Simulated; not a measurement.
# C₃H₁₀O₄Ti: a spread of methods and bases, part 2 of 2

Gaussian basis; the settings change from run to run. Earlier steps stand in the parts before.

### 6 r2SCANh/aug-pcseg-2

Options: multiplicity 3, the search for lower states set to off.

File in.yaml:

```yaml
crystal:
  periodic: [false, false, false]
  atoms:
    - {symbol: C, position_ang: [-2.181111, 1.621189, -0.214219]}
    - {symbol: O, position_ang: [-1.275380, 0.885354, 0.543749]}
    - {symbol: Ti, position_ang: [0.329644, 0.100252, 0.539624]}
    - {symbol: O, position_ang: [1.397304, 0.856820, 1.796838]}
    - {symbol: O, position_ang: [1.066785, 0.351575, -1.067571]}
    - {symbol: C, position_ang: [2.148944, 0.831946, -1.797094]}
    - {symbol: O, position_ang: [0.144465, -1.646414, 0.867181]}
    - {symbol: C, position_ang: [-0.726926, -2.720397, 1.011859]}
    - {symbol: H, position_ang: [-2.300008, 2.624559, 0.208669]}
    - {symbol: H, position_ang: [-1.844086, 1.718598, -1.252849]}
    - {symbol: H, position_ang: [-3.160101, 1.129988, -0.212524]}
    - {symbol: H, position_ang: [1.917760, 0.430921, 2.478350]}
    - {symbol: H, position_ang: [2.704697, 0.000418, -2.244368]}
    - {symbol: H, position_ang: [2.832145, 1.406229, -1.161066]}
    - {symbol: H, position_ang: [1.797848, 1.483113, -2.604822]}
    - {symbol: H, position_ang: [-0.432688, -3.326780, 1.875192]}
    - {symbol: H, position_ang: [-1.757416, -2.379370, 1.164418]}
    - {symbol: H, position_ang: [-0.699379, -3.356800, 0.120431]}
basis:
  gaussian: {orbitals: aug-pcseg-2}
magnetization: {spin_polarized: true, initial_magnetization: 2}
hamiltonian: {xc: {name: r2SCANh}}
scf: {lower_state_search: off}
output: {forces: true}
```

On the command line:

```sh
$ dft run in.yaml --threads 5 --pin off --events-out ev --progress --plain --max-ram 66560MiB --backend cuda --devices 0, --max-vram 37GiB
```

The program printed (excerpt; [...] marks lines left out):

```text
Functional definition: r2SCANh
  name "r2SCANh"
  cite "Bursch, Neugebauer, Ehlert & Grimme, J. Chem. Phys. 156, 134105 (2022) doi:10.1063/5.0086040"
  cite "Furness, Kaplan, Ning, Perdew & Sun, J. Phys. Chem. Lett. 11, 8208 (2020) doi:10.1021/acs.jpclett.0c02405"
  cite "Furness, Kaplan, Ning, Perdew & Sun, J. Phys. Chem. Lett. 11, 9248 (2020) doi:10.1021/acs.jpclett.0c03077"
  parent r2scan
[...]
2495 factors; their error is unknown
[...]
mean field -34575.29765081 eV, -1270.6187526889 hartree, gradient 2.8e-6 eV, S^2 2.011501; 0 other end points of the search recorded, 0 dependent functions left out
[...]
reference -34575.29771059 eV, -1270.6187548858 hartree; 42, 40 occupied and 591, 593 virtual orbitals, 2495 factors
Total energy: -34575.29771059 eV, -1270.6187548858 hartree
Atom 0 at    -2.181111     1.621189    -0.214219 Å, force     0.150256     0.197306     0.582372 eV/Å
[...]
Atom 10 at    -3.160101     1.129988    -0.212524 Å, force     0.014262    -0.045846    -0.107225 eV/Å
Atom 11 at     1.917760     0.430921     2.478350 Å, force    -0.173424     0.103877     0.023199 eV/Å
Atom 12 at     2.704697     0.000418    -2.244368 Å, force    -0.034262    -0.050323    -0.074998 eV/Å
Atom 13 at     2.832145     1.406229    -1.161066 Å, force     0.008173    -0.138953    -0.010552 eV/Å
Atom 14 at     1.797848     1.483113    -2.604822 Å, force    -0.024401    -0.143000    -0.101230 eV/Å
Atom 15 at    -0.432688    -3.326780     1.875192 Å, force    -0.043625     0.017066    -0.096661 eV/Å
Atom 16 at    -1.757416    -2.379370     1.164418 Å, force     0.026841     0.052290    -0.166962 eV/Å
Atom 17 at    -0.699379    -3.356800     0.120431 Å, force    -0.108814     0.012344    -0.067649 eV/Å
Dipole moment:    -0.142998    -0.338739    -0.439254 e Å
Checks for a lower state left out: stability, starts, cluster_reference, orbital_swaps, neighbouring_geometries, increment
```

Wall time 37 s (1 × H100 (card shared with other runs) with 5 threads of AMD EPYC 7R13, shared host); peak host memory 1.5 GiB.

Largest force 4.445 eV/Å, dipole 2.75 D, ⟨S²⟩ 2.012.

### 7 RPA/aug-cc-pVDZ

Set apart from the defaults: relativity set to scalar.

in.yaml, as its differences from that of step 6:

```diff
@@ -22,6 +22,4 @@
 basis:
-  gaussian: {orbitals: aug-pcseg-2}
-magnetization: {spin_polarized: true, initial_magnetization: 2}
-hamiltonian: {xc: {name: r2SCANh}}
-scf: {lower_state_search: off}
-output: {forces: true}
+  gaussian: {orbitals: aug-cc-pVDZ}
+hamiltonian: {xc: {name: PBE0}, pseudopotentials: {relativity: scalar}}
+correlation: {method: rpa}
```

Launched as before.

The program printed (excerpt; [...] marks lines left out):

```text
Functional definition: PBE0
  name "PBE0"
  cite "Adamo & Barone, J. Chem. Phys. 110, 6158 (1999) doi:10.1063/1.478522"
  cite "Perdew, Burke & Ernzerhof, Phys. Rev. Lett. 77, 3865 (1996) doi:10.1103/PhysRevLett.77.3865"
  parent pbe
[...]
3028 factors; integrals over basis functions are off by at most 7.6e-4 eV
[...]
mean field -34673.57966326 eV, -1274.2305500283 hartree, gradient 2.0e-6 eV, S^2 0.000000; 2 other end points of the search recorded, 0 dependent functions left out
12 core orbitals not correlated: weight in the atoms' cores, before any rotation towards them, 1.000 or more for the frozen orbitals, at most 0.000 for the correlated occupied ones
reference -34596.40681412 eV, -1271.3945001323 hartree; 29, 29 occupied and 269, 269 virtual orbitals, 3028 factors
Total energy: -34659.32259205 eV, -1273.7066123252 hartree
Relativity: scalar
```

Run time: 16 s. Hardware: 1 × H100 (card shared with other runs) with 5 threads of AMD EPYC 7R13, shared host; peak host memory 1.9 GiB.

### 8 r2SCANh/pcseg-2

This run has a grid of angular degree 47.

in.yaml, as its differences from that of step 7:

```diff
@@ -22,4 +22,3 @@
 basis:
-  gaussian: {orbitals: aug-cc-pVDZ}
-hamiltonian: {xc: {name: PBE0}, pseudopotentials: {relativity: scalar}}
-correlation: {method: rpa}
+  gaussian: {orbitals: pcseg-2, final_grid: {core_spheres: 20, valence_spheres: 16, degree: 47}}
+hamiltonian: {xc: {name: r2SCANh}}
```

The command is unchanged.

The program printed (excerpt; [...] marks lines left out):

```text
Functional definition: r2SCANh
  name "r2SCANh"
  cite "Bursch, Neugebauer, Ehlert & Grimme, J. Chem. Phys. 156, 134105 (2022) doi:10.1063/5.0086040"
  cite "Furness, Kaplan, Ning, Perdew & Sun, J. Phys. Chem. Lett. 11, 8208 (2020) doi:10.1021/acs.jpclett.0c02405"
  cite "Furness, Kaplan, Ning, Perdew & Sun, J. Phys. Chem. Lett. 11, 9248 (2020) doi:10.1021/acs.jpclett.0c03077"
  parent r2scan
[...]
2058 factors; their error is unknown
[...]
mean field -34580.15721510 eV, -1270.7973383826 hartree, gradient 4.9e-5 eV, S^2 0.000000; 0 other end points of the search recorded, 0 dependent functions left out
reference -34580.15723584 eV, -1270.7973391447 hartree; 41, 41 occupied and 365, 365 virtual orbitals, 2058 factors
Total energy: -34580.15723584 eV, -1270.7973391447 hartree
```

Wall time 14 s (1 × H100 (card shared with other runs) with 5 threads of AMD EPYC 7R13, shared host).

### 9 wB97X-V/STO-3G

Set apart from the defaults: charge -1, multiplicity 2, high accuracy.

in.yaml, as its differences from that of step 8:

```diff
@@ -22,3 +22,6 @@
 basis:
-  gaussian: {orbitals: pcseg-2, final_grid: {core_spheres: 20, valence_spheres: 16, degree: 47}}
-hamiltonian: {xc: {name: r2SCANh}}
+  gaussian: {orbitals: STO-3G}
+total_charge: -1
+magnetization: {spin_polarized: true, initial_magnetization: 1}
+hamiltonian: {xc: {name: wB97X-V}}
+accuracy: high
```

On the command line:

```sh
$ dft run in.yaml --threads 5 --pin off --events-out ev --progress --plain --max-ram 66560MiB --backend cpu
```

The program printed (excerpt; [...] marks lines left out):

```text
Functional definition: wB97X-V
  name "wB97X-V"
  cite "Mardirossian & Head-Gordon, Phys. Chem. Chem. Phys. 16, 9904 (2014) doi:10.1039/C3CP54374A"
  cite "Becke, J. Chem. Phys. 107, 8554 (1997) doi:10.1063/1.475007"
  cite "Vydrov & Van Voorhis, J. Chem. Phys. 133, 244103 (2010) doi:10.1063/1.3521275"
[...]
      + integral(e_c_pw_opposite_spin*poly(b97_u_opposite, cos0, cos1)) + vv10(b, c)
1498 factors; integrals over basis functions are off by at most 5.9e-9 eV
413 factors; integrals over basis functions are off by at most 1.2e-9 eV
[...]
mean field -34182.97279162 eV, -1256.2010800410 hartree, gradient 2.8e-8 eV, S^2 0.751890; 6 other end points of the search recorded, 0 dependent functions left out
reference -34182.97279144 eV, -1256.2010800344 hartree; 42, 41 occupied and 21, 22 virtual orbitals, 1498 factors
Total energy: -34182.97279144 eV, -1256.2010800344 hartree
```

It took 47 s on 5 threads of AMD EPYC 7R13, shared host; peak memory 1.2 GiB.

⟨S²⟩ 0.752.

### 10 CAM-B3LYP/aug-pcseg-2

Set apart from the defaults: multiplicity 3, atoms shaken by 0.08 Å, D3(BJ) with three-body dispersion.

File in.yaml:

```yaml
crystal:
  periodic: [false, false, false]
  atoms:
    - {symbol: C, position_ang: [-2.138533, 1.652101, -0.123397]}
    - {symbol: O, position_ang: [-1.235026, 0.974237, 0.508268]}
    - {symbol: Ti, position_ang: [0.358613, 0.119559, 0.482620]}
    - {symbol: O, position_ang: [1.540145, 0.891449, 1.776095]}
    - {symbol: O, position_ang: [1.040505, 0.385505, -0.996539]}
    - {symbol: C, position_ang: [2.159854, 0.951276, -1.943163]}
    - {symbol: O, position_ang: [0.173574, -1.699337, 0.786782]}
    - {symbol: C, position_ang: [-0.775088, -2.660115, 1.125617]}
    - {symbol: H, position_ang: [-2.366013, 2.556221, 0.241096]}
    - {symbol: H, position_ang: [-1.918977, 1.808172, -1.257864]}
    - {symbol: H, position_ang: [-3.231862, 1.041842, -0.199577]}
    - {symbol: H, position_ang: [1.950130, 0.490732, 2.508439]}
    - {symbol: H, position_ang: [2.783716, 0.141344, -2.257734]}
    - {symbol: H, position_ang: [2.956014, 1.248084, -1.157457]}
    - {symbol: H, position_ang: [1.826153, 1.524969, -2.616577]}
    - {symbol: H, position_ang: [-0.578820, -3.289381, 1.894858]}
    - {symbol: H, position_ang: [-1.650196, -2.391627, 1.023016]}
    - {symbol: H, position_ang: [-0.600525, -3.462197, 0.036334]}
basis:
  gaussian: {orbitals: aug-pcseg-2}
magnetization: {spin_polarized: true, initial_magnetization: 2}
hamiltonian: {xc: {name: CAM-B3LYP}, dispersion: d3bjatm}
output: {forces: true}
```

On the command line:

```sh
$ dft run in.yaml --threads 5 --pin off --events-out ev --progress --plain --max-ram 66560MiB --backend cuda --devices 0, --max-vram 37GiB
```

The program printed (excerpt; [...] marks lines left out):

```text
Functional definition: CAM-B3LYP
  name "CAM-B3LYP"
  cite "Yanai, Tew & Handy, Chem. Phys. Lett. 393, 51 (2004) doi:10.1016/j.cplett.2004.06.011"
  cite "Iikura, Tsuneda, Yanai & Hirao, J. Chem. Phys. 115, 3540 (2001) doi:10.1063/1.1383587"
  cite "Becke, Phys. Rev. A 38, 3098 (1988) doi:10.1103/PhysRevA.38.3098"
  cite "Lee, Yang & Parr, Phys. Rev. B 37, 785 (1988) doi:10.1103/PhysRevB.37.785"
  cite "Vosko, Wilk & Nusair, Can. J. Phys. 58, 1200 (1980) doi:10.1139/p80-159"
[...]
  # Exact exchange under (alpha + beta erf(omega r))/r, Becke's under what is left of 1/r.
[...]
2553 factors; their error is unknown
1168 factors; integrals over basis functions are off by at most 1.9e-5 eV
[...]
mean field -34575.93223153 eV, -1270.6420731000 hartree, gradient 1.2e-5 eV, S^2 2.012677; 6 other end points of the search recorded, 0 dependent functions left out
[...]
Atom 8 at    -2.366013     2.556221     0.241096 Å, force    -0.746894     3.494879     1.713755 eV/Å
Atom 9 at    -1.918977     1.808172    -1.257864 Å, force    -0.081010    -0.162524     1.475551 eV/Å
Atom 10 at    -3.231862     1.041842    -0.199577 Å, force     2.298825     1.353369     0.330229 eV/Å
Atom 11 at     1.950130     0.490732     2.508439 Å, force     0.708627    -0.534691     1.348080 eV/Å
Atom 12 at     2.783716     0.141344    -2.257734 Å, force    -0.597520    -1.059799    -1.153635 eV/Å
Atom 13 at     2.956014     1.248084    -1.157457 Å, force    -1.663066     1.130322    -1.318261 eV/Å
Atom 14 at     1.826153     1.524969    -2.616577 Å, force    -2.577780     4.544650    -4.684694 eV/Å
Atom 15 at    -0.578820    -3.289381     1.894858 Å, force     1.126308    -1.621179     2.460596 eV/Å
Atom 16 at    -1.650196    -2.391627     1.023016 Å, force    -8.781515     3.059257    -0.882792 eV/Å
Atom 17 at    -0.600525    -3.462197     0.036334 Å, force    -0.421945     1.760103     2.574509 eV/Å
Dipole moment:    -0.026966    -1.347863    -0.243998 e Å
```

Run time: 30 s. Hardware: 1 × H100 (card shared with other runs) with 5 threads of AMD EPYC 7R13, shared host; peak host memory 1.7 GiB.

Largest force 11.702 eV/Å, dipole 6.58 D, ⟨S²⟩ 2.013.

### 11 The runs in one table

```csv
level,charge,multiplicity,geometry,functions,energy (eV),time
PBE-QIDH/x2c-TZVPPall,0,3,shaken,421,-34680.418,33 s
B2PLYP/cc-pVDZ,0,1,shaken,191,-34567.596,15 s
wB97X/def2-SVP,0,1,shaken,179,-34538.734,24 s
B97M-V/def2-SVP,0,1,shaken,179,-34547.757,9 s
r2SCANh/aug-pcseg-2,0,3,relaxed,633,-34575.298,37 s
RPA/aug-cc-pVDZ,0,1,relaxed,310,-34659.323,16 s
r2SCANh/pcseg-2,0,1,relaxed,406,-34580.157,14 s
wB97X-V/STO-3G,-1,2,relaxed,63,-34182.973,47 s
CAM-B3LYP/aug-pcseg-2,0,3,shaken,633,-34576.240,30 s
```

### 12 Results

This closing draws on all 2 parts.

| quantity | value |
| --- | --- |
| runs | 9 |
| quickest | B97M-V/def2-SVP, 9 s |
| slowest | wB97X-V/STO-3G, 47 s |
| spread of total energies, same state and geometry | 79.2 eV |

What this shows: Run time spans a factor of 5, from B97M-V/def2-SVP to wB97X-V/STO-3G. The jobs differ in tasks and options as well as level. The totals spread over 79 eV; they can't be compared across methods or bases. Some of these runs are scalar-relativistic and others not, which shifts the totals of all-electron atoms past neon by eV; core potentials, where a basis has them, take the core out of the total altogether.
